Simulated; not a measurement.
**Te2Mo: a Te vacancy**

Aim: put a Te vacancy into a supercell of Te2Mo (P-6m2 host), relax it, and see where its spin, its levels and any extra charge sit.

Method: DFT PBE, scalar-relativistic, plane waves, PAW.

### 1 The starting structure

It takes space group P-6m2 (No. 187, hexagonal). Conventional cell: a = 3.560 Å, b = 3.560 Å, c = 17.524 Å, α = 90.00°, β = 90.00°, γ = 120.00°. Te (site symmetry 3m) has 3 Mo at 2.73 Å in its first shell of neighbours. Around Mo (site symmetry -6m2) lie 6 Te at 2.73 Å.

Structure file:

```
CELL_PARAMETERS angstrom
7.12046 12.33301 0.00000
14.24093 0.00000 0.00000
1.78012 3.08325 -17.52406
ATOMIC_POSITIONS crystal
Te 0.89113 0.41667 0.10214
Te 0.14113 0.41667 0.10214
Te 0.14113 0.16667 0.10214
Te 0.39113 0.91667 0.10214
Te 0.64113 0.91667 0.10214
Te 0.89113 0.91667 0.10214
Te 0.14113 0.91667 0.10214
Te 0.64113 0.66667 0.10214
Te 0.89113 0.66667 0.10214
Te 0.14113 0.66667 0.10214
Te 0.39113 0.41667 0.10214
Te 0.64113 0.41667 0.10214
Te 0.39113 0.16667 0.10214
Te 0.64113 0.16667 0.10214
Te 0.89113 0.16667 0.10214
Te 0.39113 0.66667 0.10214
Te 0.69220 0.41667 0.89786
Te 0.94220 0.41667 0.89786
Te 0.94220 0.16667 0.89786
Te 0.19220 0.91667 0.89786
Te 0.44220 0.91667 0.89786
Te 0.69220 0.91667 0.89786
Te 0.94220 0.91667 0.89786
Te 0.44220 0.66667 0.89786
Te 0.69220 0.66667 0.89786
Te 0.94220 0.66667 0.89786
Te 0.19220 0.41667 0.89786
Te 0.44220 0.41667 0.89786
Te 0.19220 0.16667 0.89786
Te 0.44220 0.16667 0.89786
Te 0.69220 0.16667 0.89786
Te 0.19220 0.66667 0.89786
Mo 0.50000 0.50000 0.00000
Mo 0.75000 0.50000 0.00000
Mo 0.75000 0.25000 0.00000
Mo 0.00000 0.00000 0.00000
Mo 0.25000 0.00000 0.00000
Mo 0.50000 0.00000 0.00000
Mo 0.75000 0.00000 0.00000
Mo 0.25000 0.75000 0.00000
Mo 0.50000 0.75000 0.00000
Mo 0.75000 0.75000 0.00000
Mo 0.00000 0.50000 0.00000
Mo 0.25000 0.50000 0.00000
Mo 0.00000 0.25000 0.00000
Mo 0.25000 0.25000 0.00000
Mo 0.50000 0.25000 0.00000
Mo 0.00000 0.75000 0.00000
```

The runs take a perfect supercell of 48 atoms; the defect goes to fractional position (0.891, 0.417, 0.102).

### 2 The perfect supercell

Contents of input.yaml:

```yaml
crystal:
  lattice:
    - [7.120464, 12.333008, 0.0]
    - [14.24093, 0.0, 0.0]
    - [1.780116, 3.083252, -17.524058]
  atoms:
    - { symbol: Te, position: [0.891131, 0.416666, 0.102144] }
    - { symbol: Te, position: [0.141131, 0.416666, 0.102144] }
    - { symbol: Te, position: [0.141131, 0.166666, 0.102144] }
    - { symbol: Te, position: [0.391131, 0.916666, 0.102144] }
    - { symbol: Te, position: [0.641131, 0.916666, 0.102144] }
    - { symbol: Te, position: [0.891131, 0.916666, 0.102144] }
    - { symbol: Te, position: [0.141131, 0.916666, 0.102144] }
    - { symbol: Te, position: [0.641131, 0.666666, 0.102144] }
    - { symbol: Te, position: [0.891131, 0.666666, 0.102144] }
    - { symbol: Te, position: [0.141131, 0.666666, 0.102144] }
    - { symbol: Te, position: [0.391131, 0.416666, 0.102144] }
    - { symbol: Te, position: [0.641131, 0.416666, 0.102144] }
    - { symbol: Te, position: [0.391131, 0.166666, 0.102144] }
    - { symbol: Te, position: [0.641131, 0.166666, 0.102144] }
    - { symbol: Te, position: [0.891131, 0.166666, 0.102144] }
    - { symbol: Te, position: [0.391131, 0.666666, 0.102144] }
    - { symbol: Te, position: [0.692203, 0.416666, 0.897856] }
    - { symbol: Te, position: [0.942203, 0.416666, 0.897856] }
    - { symbol: Te, position: [0.942203, 0.166666, 0.897856] }
    - { symbol: Te, position: [0.192203, 0.916666, 0.897856] }
    - { symbol: Te, position: [0.442203, 0.916666, 0.897856] }
    - { symbol: Te, position: [0.692203, 0.916666, 0.897856] }
    - { symbol: Te, position: [0.942203, 0.916666, 0.897856] }
    - { symbol: Te, position: [0.442203, 0.666666, 0.897856] }
    - { symbol: Te, position: [0.692203, 0.666666, 0.897856] }
    - { symbol: Te, position: [0.942203, 0.666666, 0.897856] }
    - { symbol: Te, position: [0.192203, 0.416666, 0.897856] }
    - { symbol: Te, position: [0.442203, 0.416666, 0.897856] }
    - { symbol: Te, position: [0.192203, 0.166666, 0.897856] }
    - { symbol: Te, position: [0.442203, 0.166666, 0.897856] }
    - { symbol: Te, position: [0.692203, 0.166666, 0.897856] }
    - { symbol: Te, position: [0.192203, 0.666666, 0.897856] }
    - { symbol: Mo, position: [0.5, 0.5, 0.0] }
    - { symbol: Mo, position: [0.75, 0.5, 0.0] }
    - { symbol: Mo, position: [0.75, 0.25, 0.0] }
    - { symbol: Mo, position: [0.0, 0.0, 0.0] }
    - { symbol: Mo, position: [0.25, 0.0, 0.0] }
    - { symbol: Mo, position: [0.5, 0.0, 0.0] }
    - { symbol: Mo, position: [0.75, 0.0, 0.0] }
    - { symbol: Mo, position: [0.25, 0.75, 0.0] }
    - { symbol: Mo, position: [0.5, 0.75, 0.0] }
    - { symbol: Mo, position: [0.75, 0.75, 0.0] }
    - { symbol: Mo, position: [0.0, 0.5, 0.0] }
    - { symbol: Mo, position: [0.25, 0.5, 0.0] }
    - { symbol: Mo, position: [0.0, 0.25, 0.0] }
    - { symbol: Mo, position: [0.25, 0.25, 0.0] }
    - { symbol: Mo, position: [0.5, 0.25, 0.0] }
    - { symbol: Mo, position: [0.0, 0.75, 0.0] }
basis:
  ecutwfc: 420
  fft_grid_basis: typed
kpoints:
  mp_grid: { grid: [1, 1, 1] }
hamiltonian:
  xc: pbe
  pseudopotentials: { kind: paw }
scf:
  occupations: { method: gaussian, width: 0.05 }
output:
  forces: true
  stress: false
  eigenvalues: true
  bader: false
  write_density: true
  volumetric_format: npy
```

On the command line:

```
$ dft run input.yaml --threads 8 --pin off --max-ram 16384MiB --backend cpu --events-out ev --progress --plain --runs-dir out
```

The log of the run (excerpt; [...] marks lines left out):

```text
Warning: RAYON_NUM_THREADS=8 ignored (pool sized by the plan → 8); use --threads N
[...]
Pseudopotentials: kind: paw
Pseudopotential: Te, paw, valence charge 16, recommended cutoff 420 eV (normal), Te.paw
Pseudopotential: Mo, paw, valence charge 14, recommended cutoff 420 eV (normal), Mo.paw
Functional definition: PBE
[...]
Crystal: 48 atoms, lattice volume = 3077.812 Å³
Basis set: ecut = 420 eV, 60145 PW (Γ), exchange–correlation on 192×192×240 points (8 copies of the dense FFT grid, shifted against one another)
Bands: 442, of which v1, the nominal top of the filled ones, is band 368 counted from 1 (367 counted from 0)
Symmetry: 32 space group operations
[...]
SCF iter   8: F=-302668.354061 eV  HF=-302668.354061 eV  |F-HF|=2.44e-9  |Δ(HF+E_count)|=   3.38e-7  Δρ=5.20e-7  dr2=1.30e-8  ethr=1.36e-11  ⟨swp⟩=12.0  Hψ=2058  notcnv=0
[...]
SCF converged after 8 iterations
Free energy (F): -302668.354061 eV
[...]
E sigma→0 (E₀):  -302668.354061 eV
Fermi energy:    2.338846 eV
[...]
--- Forces (eV/Å), atoms counted from 1 ---
  atom   1  Te     0.00004971    -0.00002625    -0.22619018
  atom   2  Te     0.00004971    -0.00002625    -0.22619018
  atom   3  Te     0.00004971    -0.00002625    -0.22619018
  atom   4  Te     0.00004971    -0.00002625    -0.22619018
  atom   5  Te     0.00004971    -0.00002625    -0.22619018
  atom   6  Te     0.00004971    -0.00002625    -0.22619018
  atom   7  Te     0.00004971    -0.00002625    -0.22619018
  atom   8  Te     0.00004971    -0.00002625    -0.22619018
[...]
--- Band table (eV) ---
[...]
```

It took 17 s on 8 threads of Arm Neoverse V1, shared host; peak memory 3.8 GiB.

### 3 Relaxing the defect cell

Atoms within 3.2 Å of the site are nudged at random by about 0.03 Å, and the nearest get small starting moments, so that symmetry and spin can break.

Changes to input.yaml since step 2:

```diff
@@ -6,5 +6,4 @@
   atoms:
-    - { symbol: Te, position: [0.891131, 0.416666, 0.102144] }
-    - { symbol: Te, position: [0.141131, 0.416666, 0.102144] }
-    - { symbol: Te, position: [0.141131, 0.166666, 0.102144] }
+    - { symbol: Te, position: [0.141131, 0.416666, 0.102144], spin: 0.5 }
+    - { symbol: Te, position: [0.141131, 0.166666, 0.102144], spin: 0.5 }
     - { symbol: Te, position: [0.391131, 0.916666, 0.102144] }
@@ -13,13 +12,13 @@
     - { symbol: Te, position: [0.141131, 0.916666, 0.102144] }
-    - { symbol: Te, position: [0.641131, 0.666666, 0.102144] }
-    - { symbol: Te, position: [0.891131, 0.666666, 0.102144] }
+    - { symbol: Te, position: [0.641131, 0.666666, 0.102144], spin: 0.5 }
+    - { symbol: Te, position: [0.891131, 0.666666, 0.102144], spin: 0.5 }
     - { symbol: Te, position: [0.141131, 0.666666, 0.102144] }
     - { symbol: Te, position: [0.391131, 0.416666, 0.102144] }
-    - { symbol: Te, position: [0.641131, 0.416666, 0.102144] }
+    - { symbol: Te, position: [0.641131, 0.416666, 0.102144], spin: 0.5 }
     - { symbol: Te, position: [0.391131, 0.166666, 0.102144] }
     - { symbol: Te, position: [0.641131, 0.166666, 0.102144] }
-    - { symbol: Te, position: [0.891131, 0.166666, 0.102144] }
+    - { symbol: Te, position: [0.891131, 0.166666, 0.102144], spin: 0.5 }
     - { symbol: Te, position: [0.391131, 0.666666, 0.102144] }
     - { symbol: Te, position: [0.692203, 0.416666, 0.897856] }
-    - { symbol: Te, position: [0.942203, 0.416666, 0.897856] }
+    - { symbol: Te, position: [0.942203, 0.416666, 0.897856], spin: 0.5 }
     - { symbol: Te, position: [0.942203, 0.166666, 0.897856] }
@@ -39,3 +38,3 @@
     - { symbol: Mo, position: [0.5, 0.5, 0.0] }
-    - { symbol: Mo, position: [0.75, 0.5, 0.0] }
+    - { symbol: Mo, position: [0.7522564467, 0.5012400076, -0.0002164552], spin: 0.5 }
     - { symbol: Mo, position: [0.75, 0.25, 0.0] }
@@ -48,5 +47,5 @@
     - { symbol: Mo, position: [0.75, 0.75, 0.0] }
-    - { symbol: Mo, position: [0.0, 0.5, 0.0] }
+    - { symbol: Mo, position: [-0.0034173626, 0.5030625411, -0.0008800618], spin: 0.5 }
     - { symbol: Mo, position: [0.25, 0.5, 0.0] }
-    - { symbol: Mo, position: [0.0, 0.25, 0.0] }
+    - { symbol: Mo, position: [0.0030180693, 0.2482311476, -0.000298038], spin: 0.5 }
     - { symbol: Mo, position: [0.25, 0.25, 0.0] }
@@ -54,2 +53,4 @@
     - { symbol: Mo, position: [0.0, 0.75, 0.0] }
+magnetization:
+  spin_polarized: true
 basis:
@@ -67,5 +68,10 @@
   stress: false
-  eigenvalues: true
+  eigenvalues: false
   bader: false
-  write_density: true
+  write_density: false
   volumetric_format: npy
+  populations: true
+relax:
+  adjacent_minimum: "off"
+  max_steps: 30
+  f_tol: 0.05
```

On the command line:

```
$ dft run input.yaml --threads 8 --pin off --max-ram 16384MiB --backend cpu --events-out ev --progress --plain --runs-dir out
```

The log of the run (excerpt; [...] marks lines left out):

```text
settings of this run that can trade accuracy for cost: output.eigenvalues: false. Do not mix this run's numbers with those of runs without the same settings; the input reference describes each key
Warning: RAYON_NUM_THREADS=8 ignored (pool sized by the plan → 8); use --threads N
[...]
[... 4 set-up lines as earlier in the session ...]
[...]
Crystal: 47 atoms, lattice volume = 3077.812 Å³
[...]
WARN: the starting moments were not kept: the SCF closed with an absolute magnetisation of 3.9e-3 μB, where they sum to 5 μB in size (10 sites). That is at most 0.1 of that sum. Measured as dr2_m measures the in/out step, that magnetisation stands 2.4e-7 eV from none, at or under the [...]
    34     Mo     14.0297    -0.0000
    35     Mo     14.0296    -0.0000
    36     Mo     14.0265    -0.0000
    37     Mo     14.0265    -0.0000
    38     Mo     14.0267    -0.0000
    39     Mo     14.0297    -0.0000
    40     Mo     14.0393     0.0000
    41     Mo     13.9932    -0.0000
    42     Mo     14.0297     0.0000
    43     Mo     13.9934     0.0000
    44     Mo     14.0393     0.0000
    45     Mo     14.0265    -0.0000
    46     Mo     14.0297    -0.0000
  spilling = 0.004254 (of n_electrons = 720.000000)
settings of this run that can trade accuracy for cost: output.eigenvalues: false. Do not mix this run's numbers with those of runs without the same settings; the input reference describes each key
```

It took 3.6 min on 8 threads of Arm Neoverse V1, shared host; peak memory 6.5 GiB.

| step | energy from step 1 (eV) | largest force component (eV/Å) |
| --- | --- | --- |
| 1 | 0.000 | 0.687 |
| 2 | -0.041 | 0.787 |
| 3 | -0.351 | 0.078 |
| 4 | -0.356 | 0.049 |

(Continued in part 2 of 4.)
